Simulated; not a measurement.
**TiCo3: optical response**

This session takes TiCo3 and sets out to compute the optical spectrum and estimate band transport.

Program: an electronic-structure code. Level of theory: DFT LDA, scalar-relativistic, plane waves, PAW. These are calculated values, not measurements.

3 further runs of the same task are left out: 3 set aside as unsound or not needed.

## 1. Starting point

The structure is cubic, space group Pm-3m (No. 221). The conventional cell has a = 3.494 Å, b = 3.494 Å, c = 3.494 Å, α = 90.00°, β = 90.00°, γ = 90.00°. Ti (site symmetry m-3m) is surrounded by 12 Co at 2.47 Å. Co (site symmetry 4/mmm) is surrounded by 4 Ti at 2.47 Å and 8 Co at 2.47 Å.

Coordinates:

```cif
data_structure
_symmetry_space_group_name_H-M 'P 1'
_symmetry_Int_Tables_number 1
_cell_length_a 3.4942
_cell_length_b 3.4942
_cell_length_c 3.4942
_cell_angle_alpha 90.000
_cell_angle_beta 90.000
_cell_angle_gamma 90.000
_cell_volume 42.66
loop_
_atom_site_label
_atom_site_type_symbol
_atom_site_fract_x
_atom_site_fract_y
_atom_site_fract_z
_atom_site_occupancy
Ti1 Ti 0.00000 0.00000 0.00000 1
Co1 Co 0.00000 0.50000 0.50000 1
Co2 Co 0.50000 0.00000 0.50000 1
Co3 Co 0.50000 0.50000 0.00000 1
```

This cell was relaxed beforehand with the same method: volume 10.67 Å³/atom, gap on the mesh none (metal).

## 2. Optical spectrum

input.yaml

```yaml
crystal:
  lattice:
    - [3.494221328, 0.0, 0.0]
    - [0.0, 3.494221328, 0.0]
    - [0.0, 0.0, 3.494221328]
  atoms:
    - { symbol: Ti, position: [0.0, 0.0, 0.0] }
    - { symbol: Co, position: [0.0, 0.5, 0.5] }
    - { symbol: Co, position: [0.5, 0.0, 0.5] }
    - { symbol: Co, position: [0.5, 0.5, 0.0] }
basis:
  ecutwfc: 420
kpoints:
  mp_grid: { grid: [12, 12, 12] }
hamiltonian:
  xc: lda
scf:
  occupations: { method: fermi_dirac, width: 0.15 }
  n_extra_bands: 16
output:
  eigenvalues: true
  optics: { e_range: [0, 14], sigma: 0.1, nscf_kmesh: { grid: [20, 20, 20] } }
checkpoint:
  read: start.run
  write: ck
  compress: false
  write_wavefunctions: false
  write_every: 100000
```

Started as:

```console
> dft run input.yaml --threads 2 --pin off --max-ram 6144MiB --backend cpu --events-out ev --progress --plain --runs-dir out
```

Log:

```text
Warning: RAYON_NUM_THREADS=2 ignored (pool sized by the plan → 2); use --threads N
scf.n_extra_bands = 16 over 32 filled bands (N_el = 63.0): the run solves 48 bands
Engine: dft, aarch64-unknown-linux-gnu
Pseudopotentials: kind: paw
Pseudopotential: Ti, paw, valence charge 12, recommended cutoff 420 eV (normal), Ti.paw
Pseudopotential: Co, paw, valence charge 17, recommended cutoff 420 eV (normal), Co.paw
Functional definition: SPW92
  exchange = slater_x
  correlation = pw_c
Crystal: 4 atoms, lattice volume = 42.663 Å³
Basis set: ecut = 420 eV, 847 PW (Γ)
Bands: 48, of which v1, the nominal top of the filled ones, is band 32 counted from 1 (31 counted from 0)
Symmetry: 48 space group operations
Space group: Pm-3m (ITA 221), of the structure as read, at distance tolerance 3.5e-5 Å
k-points: 84 of 1728
Non-local potential: Ti, projectors of the file, l = 0: 3, l = 1: 2, l = 2: 3, l = 3: 1
Non-local potential: Co, projectors of the file, l = 0: 3, l = 1: 2, l = 2: 3, l = 3: 1
PAW form: soft (Blöchl's): semilocal exchange-correlation on the pseudo side does not see the compensation charge
PAW frozen core: Ti, regenerated for the run's functional, and the local potential with it (the file was generated under x = pbe(κ = 0.804, μ = 0.2195149727645171), c = pbe(β = 0.06672455060314922))
PAW frozen core: Co, regenerated for the run's functional, and the local potential with it (the file was generated under x = pbe(κ = 0.804, μ = 0.2195149727645171), c = pbe(β = 0.06672455060314922))
PAW one-centre angular grid: Ti, 590 points (default); XC on 64 Gauss nodes
PAW one-centre angular grid: Co, 590 points (default); XC on 64 Gauss nodes
Initial density: read from a saved state, or passed on in memory by an earlier SCF of this step, an earlier step, the calling program or the single point that the run made first
Initial wavefunctions: pseudopotential atomic-orbital guess
Functional: x = slater, c = lda
iter 1 solved again at ethr=1.97e-8 eV; its pass at ethr=3.10e-3 eV (dr2=1.24e-5 eV) is discarded
SCF iter   1: F=—  HF=-17640.200965 eV  |F-HF|=—  |Δ(HF+E_count)|=         —  Δρ=1.13e-6  dr2=2.82e-10  ethr=1.97e-8  ⟨swp⟩=3.8  Hψ=25251  notcnv=0
eigensolver tolerance schedule: the retry pair's looser diagonalisation over-reported the residual by 43889.00 of it (diagonalisation noise at 0.39 of the residual, at the tolerance the schedule requests for it); recorded, not acted on — ethr = c·dr2/N_el stays at c = 1.0e-1
preconditioner: auto → Kerker (q_TF=auto, 2.911 Å⁻¹)  [metal: Δε(μ)=0.005 eV  Ē_g=15.648 eV  σ=0.150 eV  W_gap=0.01  n_scr=18 (ndim 8)  ℏωp=34.6 eV  f_vac=0.000  D(μ)=5.09/eV (n_scr^D=80)]
SCF iter   2: F=—  HF=-17640.200955 eV  |F-HF|=—  |Δ(HF+E_count)|=   9.46e-6  Δρ=8.79e-7  dr2=1.75e-10  ethr=1.00e-12  ⟨swp⟩=3.1  Hψ=8318  notcnv=0
SCF iter   3: F=—  HF=-17640.200955 eV  |F-HF|=—  |Δ(HF+E_count)|=  2.18e-11  Δρ=4.81e-7  dr2=5.22e-11  ethr=1.00e-12  ⟨swp⟩=1.0  Hψ=4032  notcnv=0
SCF iter   4: F=—  HF=-17640.200955 eV  |F-HF|=—  |Δ(HF+E_count)|=  7.28e-12  Δρ=2.51e-7  dr2=1.41e-11  ethr=1.00e-12  ⟨swp⟩=1.0  Hψ=4032  notcnv=0
iter 5 did not close the SCF: its close was put off for the readings that it lacked (scf_convergence_deferred on its scf_iter line)
SCF iter   5: F=-17640.200955 eV  HF=-17640.200955 eV  |F-HF|=3.64e-12  |Δ(HF+E_count)|=  3.64e-12  Δρ=1.84e-7  dr2=7.58e-12  ethr=1.00e-12  ⟨swp⟩=1.0  Hψ=4032  notcnv=0
iter 6 did not close the SCF: its close was put off for the readings that it lacked (scf_convergence_deferred on its scf_iter line)
SCF iter   6: F=-17640.200955 eV  HF=-17640.200955 eV  |F-HF|=7.28e-12  |Δ(HF+E_count)|=  3.64e-12  Δρ=1.15e-7  dr2=2.96e-12  ethr=1.00e-12  ⟨swp⟩=1.0  Hψ=4032  notcnv=0
iter 7 did not close the SCF: its close was put off for the readings that it lacked (scf_convergence_deferred on its scf_iter line)
SCF iter   7: F=-17640.200955 eV  HF=-17640.200955 eV  |F-HF|=3.64e-12  |Δ(HF+E_count)|=  3.64e-12  Δρ=5.84e-8  dr2=7.59e-13  ethr=1.00e-12  ⟨swp⟩=1.0  Hψ=4032  notcnv=0
iter 8 did not close the SCF: its close was put off for the readings that it lacked (scf_convergence_deferred on its scf_iter line)
SCF iter   8: F=-17640.200955 eV  HF=-17640.200955 eV  |F-HF|=3.64e-12  |Δ(HF+E_count)|=    0.00e0  Δρ=2.79e-8  dr2=1.73e-13  ethr=1.00e-12  ⟨swp⟩=1.0  Hψ=4032  notcnv=0
SCF iter   9: F=-17640.200955 eV  HF=-17640.200955 eV  |F-HF|=3.64e-12  |Δ(HF+E_count)|=    0.00e0  Δρ=1.70e-8  dr2=6.39e-14  ethr=1.00e-12  ⟨swp⟩=1.0  Hψ=8438  notcnv=0
SCF 1 converged in 9 iterations: F = -17640.200955 eV  dr2 = 6.39e-14
NSCF: frozen V_eff on 286 k-points
Optics k sum: 0 of 286 k-points
[...]
SCF converged after 9 iterations
Free energy (F): -17640.200955 eV
Harris-Foulkes:  -17640.200955 eV  (|F-HF|=3.64e-12)
Internal energy: -17639.820519 eV  (E = F + TS)
E sigma→0 (E₀):  -17640.010737 eV
Entropy (-TS):   -0.380436 eV (-95.109 meV/atom)
Fermi energy:    19.398786 eV
--- Per-component energies (eV) ---
  E_band       = -754.545368
  E_kinetic    = 1654.493559
  E_local      = -9166.433503  (includes V_loc(G=0)·N_el)
  E_nonlocal   = 1385.651301
  E_hartree    = 3879.657366
  E_xc         = -576.287669
  E_vxc        = -744.378229  (∫ρ·V_xc dr)
  E_paw        = -5357.504084  (= ΣΔE_a)
  E_vpaw       = -1643.193457  (= ΣTr[D̂ρ^β])
  E_aug_tail   = 0.000199  (compensation charges beyond the density's cutoff)
  E_ewald      = -9460.978389
  E_core_change = 1.580702  (= ΣΔE_core)
  E_smearing   = -0.380436  (= −TS)
  E_closure    = -0.000000  (closes the sum)
  Σ components = -17640.200955   (vs F -17640.200955, Δ=0.00e0)
--- Band table (eV; the first three rows and the last of 84) ---
  k-point 0: bands = ["-74.5929", "-74.5293", "-74.5293", "-38.3902", "-38.3902", "-38.3902", "-38.2272", "-38.2272", "-38.2272", "-38.1426", "-38.1426", "-38.1426", "-36.3017", "-12.9025", "-12.9025", "-12.9025", "11.0351", "14.6452", "14.6452", "15.1435", "15.5529", "15.5529", "15.5529", "17.9999", "17.9999", "17.9999", "19.3040", "19.3040", "19.8719", "20.1356", "20.1356", "20.1356", "22.1201", "22.1201", "22.8917", "22.8917", "22.8917", "23.1603", "23.1603", "23.1603", "31.7228", "31.7804", "31.7804", "33.6981", "33.6981", "33.6981", "36.8458", "36.8458"]
  k-point 1: bands = ["-74.5919", "-74.5303", "-74.5293", "-38.3877", "-38.3877", "-38.3869", "-38.2279", "-38.2279", "-38.2274", "-38.1478", "-38.1443", "-38.1443", "-36.2996", "-12.9089", "-12.9029", "-12.9029", "11.1348", "14.6920", "14.7089", "15.1844", "15.5890", "15.5972", "15.5972", "17.9560", "18.0301", "18.0301", "19.2611", "19.3118", "19.8304", "19.9514", "19.9514", "20.1357", "21.8202", "22.0730", "22.3957", "22.3957", "22.8074", "23.1531", "23.8251", "23.8251", "31.7015", "31.7369", "32.2085", "33.5640", "33.6872", "33.6872", "36.6110", "36.6388"]
  k-point 2: bands = ["-74.5891", "-74.5330", "-74.5293", "-38.3807", "-38.3807", "-38.3771", "-38.2301", "-38.2301", "-38.2280", "-38.1630", "-38.1491", "-38.1491", "-36.2940", "-12.9261", "-12.9040", "-12.9040", "11.4290", "14.8083", "14.8925", "15.3056", "15.6951", "15.7294", "15.7294", "17.8281", "18.1150", "18.1150", "19.1363", "19.3311", "19.4904", "19.4904", "19.7066", "20.1360", "21.0199", "21.9007", "21.9007", "21.9444", "22.6429", "23.1337", "24.7564", "24.7564", "31.5737", "31.6038", "33.2609", "33.3723", "33.4532", "33.4532", "36.0691", "36.4638"]
  k-point 83: bands = ["-74.5500", "-74.5500", "-74.5500", "-38.4779", "-38.3598", "-38.3598", "-38.3598", "-38.1617", "-38.1617", "-38.1420", "-38.1420", "-38.1420", "-36.2878", "-12.9563", "-12.9563", "-12.9563", "14.6642", "14.6642", "14.6642", "15.5589", "17.5541", "17.5541", "17.5541", "17.9903", "17.9903", "17.9903", "18.3156", "18.3156", "19.2554", "19.9005", "19.9005", "19.9005", "20.3252", "20.3252", "20.3252", "21.7449", "21.7449", "21.7449", "22.7420", "22.7420", "28.3852", "28.3852", "28.3852", "29.8448", "39.9726", "39.9726", "39.9726", "40.4975"]
```

Wall time 2.9 min (2 threads of Arm Neoverse V1, shared host); peak memory 2.9 GiB.

This is the independent-particle response: no local fields and no excitons. The Drude term is undamped. The solved bands cover transitions up to 12.0 eV in what follows. From optics.tsv, light polarised along x (all directions alike):

| E (eV) | n | κ | reflectivity | α (10⁵ cm⁻¹) |
| --- | --- | --- | --- | --- |
| 0.4 | 3.71 | 10.17 | 0.88 | 4.12 |
| 0.8 | 4.15 | 6.99 | 0.78 | 5.67 |
| 1.2 | 4.14 | 4.32 | 0.63 | 5.26 |
| 1.6 | 4.63 | 2.85 | 0.53 | 4.62 |
| 2.0 | 5.21 | 4.56 | 0.65 | 9.25 |
| 2.4 | 4.80 | 4.74 | 0.66 | 11.53 |
| 2.8 | 2.86 | 4.89 | 0.71 | 13.88 |
| 3.2 | 2.62 | 4.55 | 0.69 | 14.77 |
| 3.6 | 2.10 | 4.08 | 0.68 | 14.89 |
| 4.0 | 1.56 | 3.88 | 0.71 | 15.73 |
| 4.4 | 1.71 | 3.42 | 0.64 | 15.23 |
| 4.8 | 1.20 | 3.24 | 0.69 | 15.78 |
| 5.2 | 1.20 | 2.93 | 0.64 | 15.45 |
| 5.6 | 1.10 | 2.78 | 0.64 | 15.80 |
| 6.0 | 1.10 | 2.77 | 0.64 | 16.86 |
| 6.4 | 0.74 | 2.48 | 0.68 | 16.07 |
| 6.8 | 0.81 | 2.23 | 0.61 | 15.35 |
| 7.2 | 0.75 | 2.08 | 0.59 | 15.19 |
| 7.6 | 0.64 | 2.08 | 0.64 | 16.03 |
| 8.0 | 0.55 | 1.81 | 0.61 | 14.68 |
| 8.4 | 0.55 | 1.51 | 0.53 | 12.86 |
| 8.8 | 0.68 | 1.63 | 0.50 | 14.54 |
| 9.2 | 0.61 | 1.41 | 0.47 | 13.12 |
| 9.6 | 0.69 | 1.25 | 0.37 | 12.15 |
| 10.0 | 0.83 | 1.30 | 0.34 | 13.17 |
| 10.4 | 0.75 | 1.29 | 0.37 | 13.59 |
| 10.8 | 0.82 | 1.23 | 0.32 | 13.51 |
| 11.2 | 0.73 | 1.21 | 0.35 | 13.72 |
| 11.6 | 0.72 | 1.10 | 0.31 | 12.91 |
| 12.0 | 0.87 | 1.08 | 0.25 | 13.08 |

## 3. States by energy, for transport

Edit input.yaml of step 2 so:

```diff
@@ -18,6 +18,5 @@
   occupations: { method: fermi_dirac, width: 0.15 }
-  n_extra_bands: 16
 output:
   eigenvalues: true
-  optics: { e_range: [0, 14], sigma: 0.1, nscf_kmesh: { grid: [20, 20, 20] } }
+  states_by_energy: {}
 checkpoint:
```

Started as:

```console
> dft run input.yaml --threads 2 --pin off --max-ram 6144MiB --backend cpu --events-out ev --progress --plain --runs-dir out
```

Log (excerpt; [...] marks lines left out):

```text
Warning: RAYON_NUM_THREADS=2 ignored (pool sized by the plan → 2); use --threads N
band count auto-derived: 39 (N_el = 63.0; filled up to band 32; 38 by the electrons, moments and atoms)
[...]
[... 4 set-up lines as earlier in the session ...]
[...]
Crystal: 4 atoms, lattice volume = 42.663 Å³
Basis set: ecut = 420 eV, 847 PW (Γ)
Bands: 39, of which v1, the nominal top of the filled ones, is band 32 counted from 1 (31 counted from 0)
[... 2 set-up lines as earlier in the session ...]
k-points: 84 of 1728
[...]
SCF iter   1: F=—  HF=-17640.200955 eV  |F-HF|=—  |Δ(HF+E_count)|=         —  Δρ=6.52e-7  dr2=6.49e-11  ethr=2.21e-8  ⟨swp⟩=3.8  Hψ=20228  notcnv=0
[...]
SCF iter   6: F=-17640.200955 eV  HF=-17640.200955 eV  |F-HF|=7.28e-12  |Δ(HF+E_count)|=  7.28e-12  Δρ=6.15e-8  dr2=5.76e-13  ethr=1.00e-12  ⟨swp⟩=1.0  Hψ=6888  notcnv=0
[...]
NSCF: frozen V_eff on 8 k-points
SCF converged after 6 iterations
Free energy (F): -17640.200955 eV
[...]
E sigma→0 (E₀):  -17640.010737 eV
Entropy (-TS):   -0.380436 eV (-95.109 meV/atom)
Fermi energy:    19.398786 eV
[...]
--- Band table (eV; the first three rows and the last of 84) ---
[...]
```

Wall time 6.2 min (2 threads of Arm Neoverse V1, shared host); peak memory 0.89 GiB.

From states_by_energy.tsv, Boltzmann transport with a constant relaxation time and rigid bands; the chemical potential follows from the electron count.

| T (K) | S xx, yy, zz (μV/K) | σ/τ xx, yy, zz (10²⁰/(Ω·m·s)) | plasma energy (eV) |
| --- | --- | --- | --- |
| 300 | 4.5, 4.5, 4.5 | 5.2, 5.2, 5.2 | 5.04, 5.04, 5.04 |
| 600 | 11.7, 11.7, 11.7 | 5.2, 5.2, 5.2 | 5.06, 5.06, 5.06 |
| 900 | 17.7, 17.7, 17.7 | 5.3, 5.3, 5.3 | 5.08, 5.08, 5.08 |

## 4. Outcome

| quantity | value |
| --- | --- |
| highest peak of ε₂ (x) above 0.3 eV | 94.6 at 0.6 eV |
| reflectivity at 2.2 eV (x) | 0.65 |
| plasma energy from the transport run at 300 K | 5.04 eV |
| states at the chemical potential | 5.12 per eV per cell |

In words: ε₁ along x is negative up to 1.3 eV, where the metal reflects strongly; free carriers and interband transitions both shape it. The conductivity over τ is alike along the three axes. κe/(σT) is 2.49×10⁻⁸ W·Ω/K², against 2.44 for the Wiedemann–Franz law. Seebeck coefficients of a few μV/K are small differences, uncertain even in sign. Spin polarisation is off in the runs that give these values; a magnetic solution could lie lower. In a metal such response values depend on mesh and smearing, which were not converged here.
